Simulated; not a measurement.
# Ta5N6: field gradients as cell or settings change, part 2 of 4

More tests of how the quadrupolar parameters of Ta5N6 respond to changes of cell, atoms or settings. The cell is a structure deposited in the COD. Its positions were relaxed in an earlier run. Planned: z stretched by -3 %, ions relaxed; z stretched by -2 %, ions relaxed; z stretched by -1 %, ions relaxed; z stretched by +1 %, ions relaxed.

DFT, PBE, plane-wave PAW, default files, scalar-relativistic, frozen cores.

### 3 Z stretched by -2 %, ions relaxed

File input.yaml:

```yaml
crystal:
  lattice:
    - [5.176, 0.0, 0.0]
    - [-2.588, 4.48254749, 0.0]
    - [0.0, 0.0, 10.14594]
  atoms:
    - { symbol: Ta, position: [0.3333333333, 0.6666666667, 0.0] }
    - { symbol: Ta, position: [0.6666666667, 0.3333333333, 0.5] }
    - { symbol: Ta, position: [0.6666666667, 0.3333333333, 0.0] }
    - { symbol: Ta, position: [0.3333333333, 0.6666666667, 0.5] }
    - { symbol: Ta, position: [0.3247862999, 0.0, 0.25] }
    - { symbol: Ta, position: [0.3247862999, 0.3247862999, 0.75] }
    - { symbol: Ta, position: [0.0, 0.3247862999, 0.25] }
    - { symbol: Ta, position: [0.6752137001, 0.0, 0.75] }
    - { symbol: Ta, position: [0.6752137001, 0.6752137001, 0.25] }
    - { symbol: Ta, position: [0.0, 0.6752137001, 0.75] }
    - { symbol: "N", position: [0.3376592092, 0.0, 0.6215248711] }
    - { symbol: "N", position: [0.3376592092, 0.3376592092, 0.1215248711] }
    - { symbol: "N", position: [0.0, 0.3376592092, 0.6215248711] }
    - { symbol: "N", position: [0.6623407908, 0.0, 0.1215248711] }
    - { symbol: "N", position: [0.6623407908, 0.6623407908, 0.6215248711] }
    - { symbol: "N", position: [0.0, 0.6623407908, 0.1215248711] }
    - { symbol: "N", position: [0.0, 0.6623407908, 0.3784751289] }
    - { symbol: "N", position: [0.6623407908, 0.6623407908, 0.8784751289] }
    - { symbol: "N", position: [0.6623407908, 0.0, 0.3784751289] }
    - { symbol: "N", position: [0.0, 0.3376592092, 0.8784751289] }
    - { symbol: "N", position: [0.3376592092, 0.3376592092, 0.3784751289] }
    - { symbol: "N", position: [0.3376592092, 0.0, 0.8784751289] }
kpoints:
  mp_grid: { grid: [8, 8, 4] }
scf:
  occupations: { method: fermi_dirac, width: 0.05 }
hamiltonian:
  xc: pbe
  pseudopotentials: { kind: paw, frozen_core: stored }
output:
  forces: true
  stress: true
  populations: true
  efg: { quadrupole_moments_barn: { Ta: 3.17, "N": 0.02044 } }
relax:
  f_tol: 0.02
  max_steps: 60
```

The run is started by

```
> dft run input.yaml --threads 4 --pin off --max-ram 8192MiB --backend cpu --events-out ev --progress --plain --runs-dir out
```

What it wrote:

```text
Warning: output.stress: scf.convergence.dr2_threshold = 1e-7 eV (the SCF's general default) is looser than the 2.2e-9 eV advised for a printed stress (1e-10 eV for each atom of the cell: 22). What an SCF threshold leaves in a stress goes as its square root, and in the free energy as the threshold itself, and one threshold admits the most on a small cell: of the crystals measured, under no hybrid functional and no lock of the moments, on runs that ended without the residual-converged pass, on stresses that held no estimate of that error, the worst erred by over 100 MPa in a component at 1e-7 eV an atom and by under 5 at 1e-10. Every solve of this run answers to scf.convergence.dr2_threshold, and the tensor of one is reported: a single SCF on the reported geometry and on this run's grids (its basis.xc_grid and basis.ecutrho_ratio typed), with scf.convergence.dr2_threshold at 2.2e-9 eV or tighter, prints it and tightens no other solve. Else set scf.convergence.dr2_threshold to 2.2e-9 eV or tighter. The threshold is an SCF's pass mark: one that does not reach it within its budget of iterations ends unconverged, or closes short of it on a stop that the run arms, and scf.convergence.dr2_threshold's page says what that costs each kind of run
Warning: RAYON_NUM_THREADS=4 ignored (pool sized by the plan → 4); use --threads N
Ta: output.efg is read without spin–orbit coupling, which moves field gradients at and beside such atoms by some per cent and up to a factor of two; PAW files take it under magnetization.noncollinear and magnetization.spin_orbit
Engine: dft, x86_64-unknown-linux-gnu
Pseudopotentials: kind: paw
Pseudopotential: Ta, paw, valence charge 13, recommended cutoff 420 eV (normal), Ta.paw
Pseudopotential: N, paw, valence charge 5, recommended cutoff 420 eV (normal), N.paw
Functional definition: PBE
  parameter kappa = 0.804
  parameter beta = 0.06672455060314922
  exchange = pbe_x(kappa = kappa, mu = beta*pi^2/3)
  correlation = pbe_c(beta = beta)
Crystal: 22 atoms, lattice volume = 235.403 Å³
Basis set: ecut = 420 eV, 4599 PW (Γ), exchange–correlation on 72×72×144 points (8 copies of the dense FFT grid, shifted against one another)
Bands: 117, of which v1, the nominal top of the filled ones, is band 95 counted from 1 (94 counted from 0)
Symmetry: 24 space group operations
Space group: P63/mcm (ITA 193), of the structure as read, at distance tolerance 6.2e-5 Å
k-points: 30 of 256
Non-local potential: Ta, projectors of the file, l = 0: 3, l = 1: 2, l = 2: 2, l = 3: 1
Non-local potential: N, projectors of the file, l = 0: 2, l = 1: 2, l = 2: 1
PAW form: soft (Blöchl's): semilocal exchange-correlation on the pseudo side does not see the compensation charge
PAW one-centre angular grid: Ta, 590 points (default); XC on 64 Gauss nodes
PAW one-centre angular grid: N, 110 points (default); XC on 64 Gauss nodes
Initial density: superposition of atomic densities (neutral atoms: chi_scale 0, normalization atom), corrected by the library's trained network
Initial wavefunctions: pseudopotential atomic-orbital guess
Functional: x = pbe(κ = 0.804, μ = 0.2195149727645171), c = pbe(β = 0.06672455060314922)
SCF iter   1: F=—  HF=-103954.892721 eV  |F-HF|=—  |Δ(HF+E_count)|=         —  Δρ=1.21e-2  dr2=8.22e-1  ethr=1.77e-3  ⟨swp⟩=7.0  Hψ=13898  notcnv=0  defer=77
preconditioner: auto → LDOS  [metal: Δε(μ)=0.025 eV  Ē_g=10.012 eV  σ=0.050 eV  W_gap=0.12  n_scr=68 (ndim 8)  ℏωp=25.4 eV  f_vac=0.016  D(μ)=7.51/eV (n_scr^D=48)  β→1.0]
SCF iter   2: F=—  HF=-103954.796088 eV  |F-HF|=—  |Δ(HF+E_count)|=   9.66e-2  Δρ=7.69e-3  dr2=1.87e-1  ethr=4.33e-4  ⟨swp⟩=3.1  Hψ=5889  notcnv=0  defer=303
SCF iter   3: F=—  HF=-103954.756854 eV  |F-HF|=—  |Δ(HF+E_count)|=   3.92e-2  Δρ=2.26e-3  dr2=1.99e-2  ethr=9.85e-5  ⟨swp⟩=2.5  Hψ=5278  notcnv=0  defer=303
SCF iter   4: F=—  HF=-103954.753763 eV  |F-HF|=—  |Δ(HF+E_count)|=   3.09e-3  Δρ=5.14e-4  dr2=1.17e-3  ethr=1.05e-5  ⟨swp⟩=2.0  Hψ=4497  notcnv=0  defer=303
SCF iter   5: F=—  HF=-103954.753480 eV  |F-HF|=—  |Δ(HF+E_count)|=   2.83e-4  Δρ=1.19e-4  dr2=4.39e-5  ethr=6.15e-7  ⟨swp⟩=2.0  Hψ=4875  notcnv=0  defer=303
SCF iter   6: F=-103954.753474 eV  HF=-103954.753476 eV  |F-HF|=1.87e-6  |Δ(HF+E_count)|=   4.30e-6  Δρ=3.45e-5  dr2=3.42e-6  ethr=5.26e-9  ⟨swp⟩=5.0  Hψ=12993  notcnv=0
SCF 1 converged in 6 iterations: F = -103954.753474 eV  dr2 = 3.42e-6
relax step   1: F+E_penalty+E_count = -103954.75347390 eV  Δ(F+E_penalty+E_count) = +0.000e0 eV  max|allowed force component| = 1.544e-1 eV/Å  Δτ_max = 0.0000 Å  (6 SCF iters, dr2 threshold 1.00e-5 eV, accepted)
[... 10 lines left out ...]
relax step   2: F+E_penalty+E_count = -103954.76602103 eV  Δ(F+E_penalty+E_count) = -1.255e-2 eV  max|allowed force component| = 1.225e-1 eV/Å  Δτ_max = 0.0143 Å  (5 SCF iters, dr2 threshold 1.49e-6 eV, accepted)
[... 7 lines left out ...]
relax step   3: F+E_penalty+E_count = -103954.76760095 eV  Δ(F+E_penalty+E_count) = -1.580e-3 eV  max|allowed force component| = 3.480e-2 eV/Å  Δτ_max = 0.0051 Å  (5 SCF iters, dr2 threshold 9.38e-7 eV, accepted)
[... 6 lines left out ...]
relax step   4: F+E_penalty+E_count = -103954.76771133 eV  Δ(F+E_penalty+E_count) = -1.104e-4 eV  max|allowed force component| = 2.069e-4 eV/Å  Δτ_max = 0.0010 Å  (4 SCF iters, accepted)
NSCF: frozen V_eff on 30 k-points
the band table was solved once a step of the walk had ended and its energy, with any forces and stress, was formed, with the checks that follow a solve (17038 applications of the Hamiltonian). They found nothing against the state; the energy, forces and stress were not computed again (output.eigenvalues in the input reference)
SCF converged after 4 iterations
Free energy (F): -103954.767711 eV
Harris-Foulkes:  -103954.767711 eV  (|F-HF|=4.35e-9)
Internal energy: -103954.704110 eV  (E = F + TS)
E sigma→0 (E₀):  -103954.735910 eV
Entropy (-TS):   -0.063602 eV (-2.891 meV/atom)
Fermi energy:    19.596876 eV
--- Per-component energies (eV) ---
  E_band       = -674.957665
  E_kinetic    = 5277.954270
  E_local      = -7538.412107  (includes V_loc(G=0)·N_el)
  E_nonlocal   = 695.476611
  E_hartree    = 2621.858194
  E_xc         = -2925.476906
  E_vxc        = -2983.962149  (∫ρ·V_xc dr)
  E_paw        = -85500.895269  (= ΣΔE_a)
  E_vpaw       = -1369.732148  (= ΣTr[D̂ρ^β])
  E_aug_tail   = 0.003076  (compensation charges beyond the density's cutoff)
  E_ewald      = -16585.211980
  E_smearing   = -0.063602  (= −TS)
  E_closure    = -0.000000  (closes the sum)
  Σ components = -103954.767711   (vs F -103954.767711, Δ=0.00e0)
--- Forces (eV/Å), atoms counted from 1 ---
  atom   1  Ta    -0.00000000    -0.00000000    -0.00000000
  atom   2  Ta    -0.00000000     0.00000000    -0.00000000
  atom   3  Ta    -0.00000000     0.00000000     0.00000000
  atom   4  Ta    -0.00000000    -0.00000000    -0.00000000
  atom   5  Ta    -0.00003036    -0.00000000     0.00000000
  atom   6  Ta    -0.00001518    -0.00002629     0.00000000
  atom   7  Ta     0.00001518    -0.00002629     0.00000000
  atom   8  Ta     0.00003036    -0.00000000     0.00000000
  atom   9  Ta     0.00001518     0.00002629     0.00000000
  atom  10  Ta    -0.00001518     0.00002629     0.00000000
  atom  11  N     -0.00000525     0.00000000    -0.00020687
  atom  12  N     -0.00000263    -0.00000455    -0.00020687
  atom  13  N      0.00000263    -0.00000455    -0.00020687
  atom  14  N      0.00000525    -0.00000000    -0.00020687
  atom  15  N      0.00000263     0.00000455    -0.00020687
  atom  16  N     -0.00000263     0.00000455    -0.00020687
  atom  17  N     -0.00000263     0.00000455     0.00020687
  atom  18  N      0.00000263     0.00000455     0.00020687
  atom  19  N      0.00000525    -0.00000000     0.00020687
  atom  20  N      0.00000263    -0.00000455     0.00020687
  atom  21  N     -0.00000263    -0.00000455     0.00020687
  atom  22  N     -0.00000525    -0.00000000     0.00020687
  max |Σ_I F_I| component: 1.62e-17 eV/Å
--- Stress (GPa, compression-positive) ---
       11.164841      -0.000000       0.000000
        0.000000      11.164841       0.000000
        0.000000       0.000000      19.366277
  P = ⅓ Tr σ = 13.8987 GPa (138.987 kbar)
--- PAW observables at the nuclei: V_zz in 10²¹ V/m², potentials from the cell's mean, atoms counted from 1 ---
  atom   1  Ta V_zz =    +0.731296   η = 0.0000   by run symmetry: allowed   C_q = +56.0540 MHz
            electrostatic potential = -14498.966922 V   contact ρ = none
  atom   2  Ta V_zz =    +0.731296   η = 0.0000   by run symmetry: allowed   C_q = +56.0540 MHz
            electrostatic potential = -14498.966922 V   contact ρ = none
  atom   3  Ta V_zz =    +0.731296   η = 0.0000   by run symmetry: allowed   C_q = +56.0540 MHz
            electrostatic potential = -14498.966922 V   contact ρ = none
  atom   4  Ta V_zz =    +0.731296   η = 0.0000   by run symmetry: allowed   C_q = +56.0540 MHz
            electrostatic potential = -14498.966922 V   contact ρ = none
  atom   5  Ta V_zz =    -6.376224   η = 0.0938   by run symmetry: allowed   C_q = -488.7392 MHz
            electrostatic potential = -14499.551446 V   contact ρ = none
  atom   6  Ta V_zz =    -6.376224   η = 0.0938   by run symmetry: allowed   C_q = -488.7392 MHz
            electrostatic potential = -14499.551446 V   contact ρ = none
  atom   7  Ta V_zz =    -6.376224   η = 0.0938   by run symmetry: allowed   C_q = -488.7392 MHz
            electrostatic potential = -14499.551446 V   contact ρ = none
  atom   8  Ta V_zz =    -6.376224   η = 0.0938   by run symmetry: allowed   C_q = -488.7392 MHz
            electrostatic potential = -14499.551446 V   contact ρ = none
  atom   9  Ta V_zz =    -6.376224   η = 0.0938   by run symmetry: allowed   C_q = -488.7392 MHz
            electrostatic potential = -14499.551446 V   contact ρ = none
  atom  10  Ta V_zz =    -6.376224   η = 0.0938   by run symmetry: allowed   C_q = -488.7392 MHz
            electrostatic potential = -14499.551446 V   contact ρ = none
  atom  11  N  V_zz =    -0.972917   η = 0.7614   by run symmetry: allowed   C_q = -0.4809 MHz
            electrostatic potential = -528.376670 V   contact ρ = none
  atom  12  N  V_zz =    -0.972917   η = 0.7614   by run symmetry: allowed   C_q = -0.4809 MHz
            electrostatic potential = -528.376670 V   contact ρ = none
  atom  13  N  V_zz =    -0.972917   η = 0.7614   by run symmetry: allowed   C_q = -0.4809 MHz
            electrostatic potential = -528.376670 V   contact ρ = none
  atom  14  N  V_zz =    -0.972917   η = 0.7614   by run symmetry: allowed   C_q = -0.4809 MHz
            electrostatic potential = -528.376670 V   contact ρ = none
  atom  15  N  V_zz =    -0.972917   η = 0.7614   by run symmetry: allowed   C_q = -0.4809 MHz
            electrostatic potential = -528.376670 V   contact ρ = none
  atom  16  N  V_zz =    -0.972917   η = 0.7614   by run symmetry: allowed   C_q = -0.4809 MHz
            electrostatic potential = -528.376670 V   contact ρ = none
  atom  17  N  V_zz =    -0.972917   η = 0.7614   by run symmetry: allowed   C_q = -0.4809 MHz
            electrostatic potential = -528.376670 V   contact ρ = none
  atom  18  N  V_zz =    -0.972917   η = 0.7614   by run symmetry: allowed   C_q = -0.4809 MHz
            electrostatic potential = -528.376670 V   contact ρ = none
  atom  19  N  V_zz =    -0.972917   η = 0.7614   by run symmetry: allowed   C_q = -0.4809 MHz
            electrostatic potential = -528.376670 V   contact ρ = none
  atom  20  N  V_zz =    -0.972917   η = 0.7614   by run symmetry: allowed   C_q = -0.4809 MHz
            electrostatic potential = -528.376670 V   contact ρ = none
  atom  21  N  V_zz =    -0.972917   η = 0.7614   by run symmetry: allowed   C_q = -0.4809 MHz
            electrostatic potential = -528.376670 V   contact ρ = none
  atom  22  N  V_zz =    -0.972917   η = 0.7614   by run symmetry: allowed   C_q = -0.4809 MHz
            electrostatic potential = -528.376670 V   contact ρ = none
--- Band table (eV; the first three rows and the last of 30) ---
  k-point 0: bands = ["-50.0048", "-50.0037", "-49.9561", "-49.9561", "-49.3706", "-49.3694", "-49.2977", "-49.2977", "-49.2977", "-49.2977", "-16.9762", "-16.8604", "-16.8604", "-16.8540", "-16.8540", "-16.8182", "-16.7293", "-16.6265", "-16.4324", "-16.4324", "-16.4254", "-16.4254", "-16.2337", "-16.2337", "-16.2319", "-16.2319", "-16.1867", "-16.1668", "-16.1281", "-16.1245", "-16.0111", "-15.9642", "-15.9336", "-15.9336", "-15.9217", "-15.9217", "-15.5492", "-15.5492", "-15.5484", "-15.5484", "1.1956", "2.4238", "2.7648", "3.2284", "3.2284", "3.4447", "3.4447", "3.7468", "3.7468", "3.9204", "3.9204", "4.5007", "9.8320", "10.6001", "11.4151", "11.4151", "11.7027", "11.9521", "12.2222", "12.2222", "12.2818", "12.3954", "12.5465", "12.5812", "12.5812", "12.6739", "12.6739", "13.0651", "13.0651", "13.0852", "13.2647", "13.2647", "13.4544", "13.9601", "13.9601", "13.9710", "13.9710", "14.0335", "14.5217", "14.5217", "14.6242", "14.6242", "14.6395", "15.6984", "15.6984", "15.9926", "15.9926", "17.0487", "17.7028", "18.4513", "18.7383", "18.7913", "18.7913", "18.9276", "18.9425", "19.7394", "20.3628", "20.3628", "20.4351", "20.4351", "20.6250", "20.7404", "21.1616", "21.4412", "21.4412", "21.5065", "21.5065", "21.6620", "21.6620", "21.7398", "21.7398", "21.8677", "21.8677", "22.2507", "22.2507", "22.2628", "22.6564"]
[... 3 lines left out ...]
--- Relaxed structure (4 steps of the walk, 4 accepted, 0 SCFs on fresh bases) ---
  F+E_penalty+E_count = -103954.76771133 eV   max|allowed force component| = 2.069e-4 eV/Å
  atoms:
    - { symbol: Ta, position: [0.3333333333333333, 0.6666666666666666, -6.0716302446051846e-21] }
    - { symbol: Ta, position: [0.6666666666666666, 0.3333333333333333, 0.5] }
    - { symbol: Ta, position: [0.6666666666666666, 0.3333333333333333, -6.071630244605132e-21] }
    - { symbol: Ta, position: [0.3333333333333333, 0.6666666666666666, 0.5] }
    - { symbol: Ta, position: [0.3248644340714365, -1.5494917082282518e-20, 0.25] }
    - { symbol: Ta, position: [0.3248644340714365, 0.32486443407143645, 0.75] }
    - { symbol: Ta, position: [-2.7755575615628914e-17, 0.32486443407143645, 0.25] }
    - { symbol: Ta, position: [0.6751355659285636, -1.5494917082282518e-20, 0.75] }
    - { symbol: Ta, position: [0.6751355659285636, 0.6751355659285636, 0.25] }
    - { symbol: Ta, position: [0.0, 0.6751355659285636, 0.75] }
    - { symbol: N, position: [0.33584311327009375, -1.5494917082282548e-20, 0.620750565679311] }
    - { symbol: N, position: [0.33584311327009375, 0.33584311327009375, 0.12075056567931106] }
    - { symbol: N, position: [0.0, 0.33584311327009375, 0.620750565679311] }
    - { symbol: N, position: [0.6641568867299062, -1.549491708228256e-20, 0.12075056567931106] }
    - { symbol: N, position: [0.6641568867299061, 0.6641568867299061, 0.620750565679311] }
    - { symbol: N, position: [-5.551115123125783e-17, 0.6641568867299061, 0.12075056567931106] }
    - { symbol: N, position: [-5.551115123125783e-17, 0.6641568867299061, 0.379249434320689] }
    - { symbol: N, position: [0.6641568867299061, 0.6641568867299061, 0.8792494343206891] }
    - { symbol: N, position: [0.6641568867299062, -1.5494917082282503e-20, 0.379249434320689] }
    - { symbol: N, position: [0.0, 0.33584311327009375, 0.8792494343206891] }
    - { symbol: N, position: [0.33584311327009375, 0.33584311327009375, 0.379249434320689] }
    - { symbol: N, position: [0.33584311327009375, -1.5494917082282518e-20, 0.8792494343206891] }
--- Löwdin populations: 22 sites ---
  site symbol       q [e]
     0     Ta     11.9705
     1     Ta     11.9705
     2     Ta     11.9705
     3     Ta     11.9705
     4     Ta     12.1869
     5     Ta     12.1869
     6     Ta     12.1869
     7     Ta     12.1869
     8     Ta     12.1869
     9     Ta     12.1869
    10      N      5.6800
    11      N      5.6800
    12      N      5.6800
    13      N      5.6800
    14      N      5.6800
    15      N      5.6800
    16      N      5.6800
    17      N      5.6800
    18      N      5.6800
    19      N      5.6800
    20      N      5.6800
    21      N      5.6800
  spilling = 0.004406 (of n_electrons = 190.000000)
```

It took 12 s on 4 threads of AMD EPYC 9R45 (Zen 5), shared host; peak memory 1.4 GiB.

The steps of the relaxation:

```
step  energy change (eV)  largest force component (eV/Å)
   1              0.0000                           0.154
   2             -0.0125                           0.122
   3             -0.0141                           0.035
   4             -0.0142                           0.000
```

Atom 22 and its like (N) moved farthest, 0.012 Å; the mean move was 0.007 Å.

The run ends with no gap over 0.1 eV on the mesh, largest force 0.000 eV/Å, pressure 13.9 GPa.

Against step 2 (V_zz in 10²¹ V/m²):

```
site          atoms  V_zz, step 2  V_zz, step 3  η, step 2  η, step 3
 Ta1     1, 2, 3, …          1.74          0.73       0.00       0.00
 Ta5     5, 6, 7, …         -5.50         -6.38       0.13       0.09
   N  11, 12, 13, …         -1.09         -0.97       0.70       0.76
```

The sizes of the gradients above 0.15 moved by 16 % in the median, 58 % at the site that moves most (small gradients counted from 0.15; Ta1, 1.74 to 0.73). With rigid cores the core electrons don't respond to the crystal's field.

(Continued in part 3 of 4.)
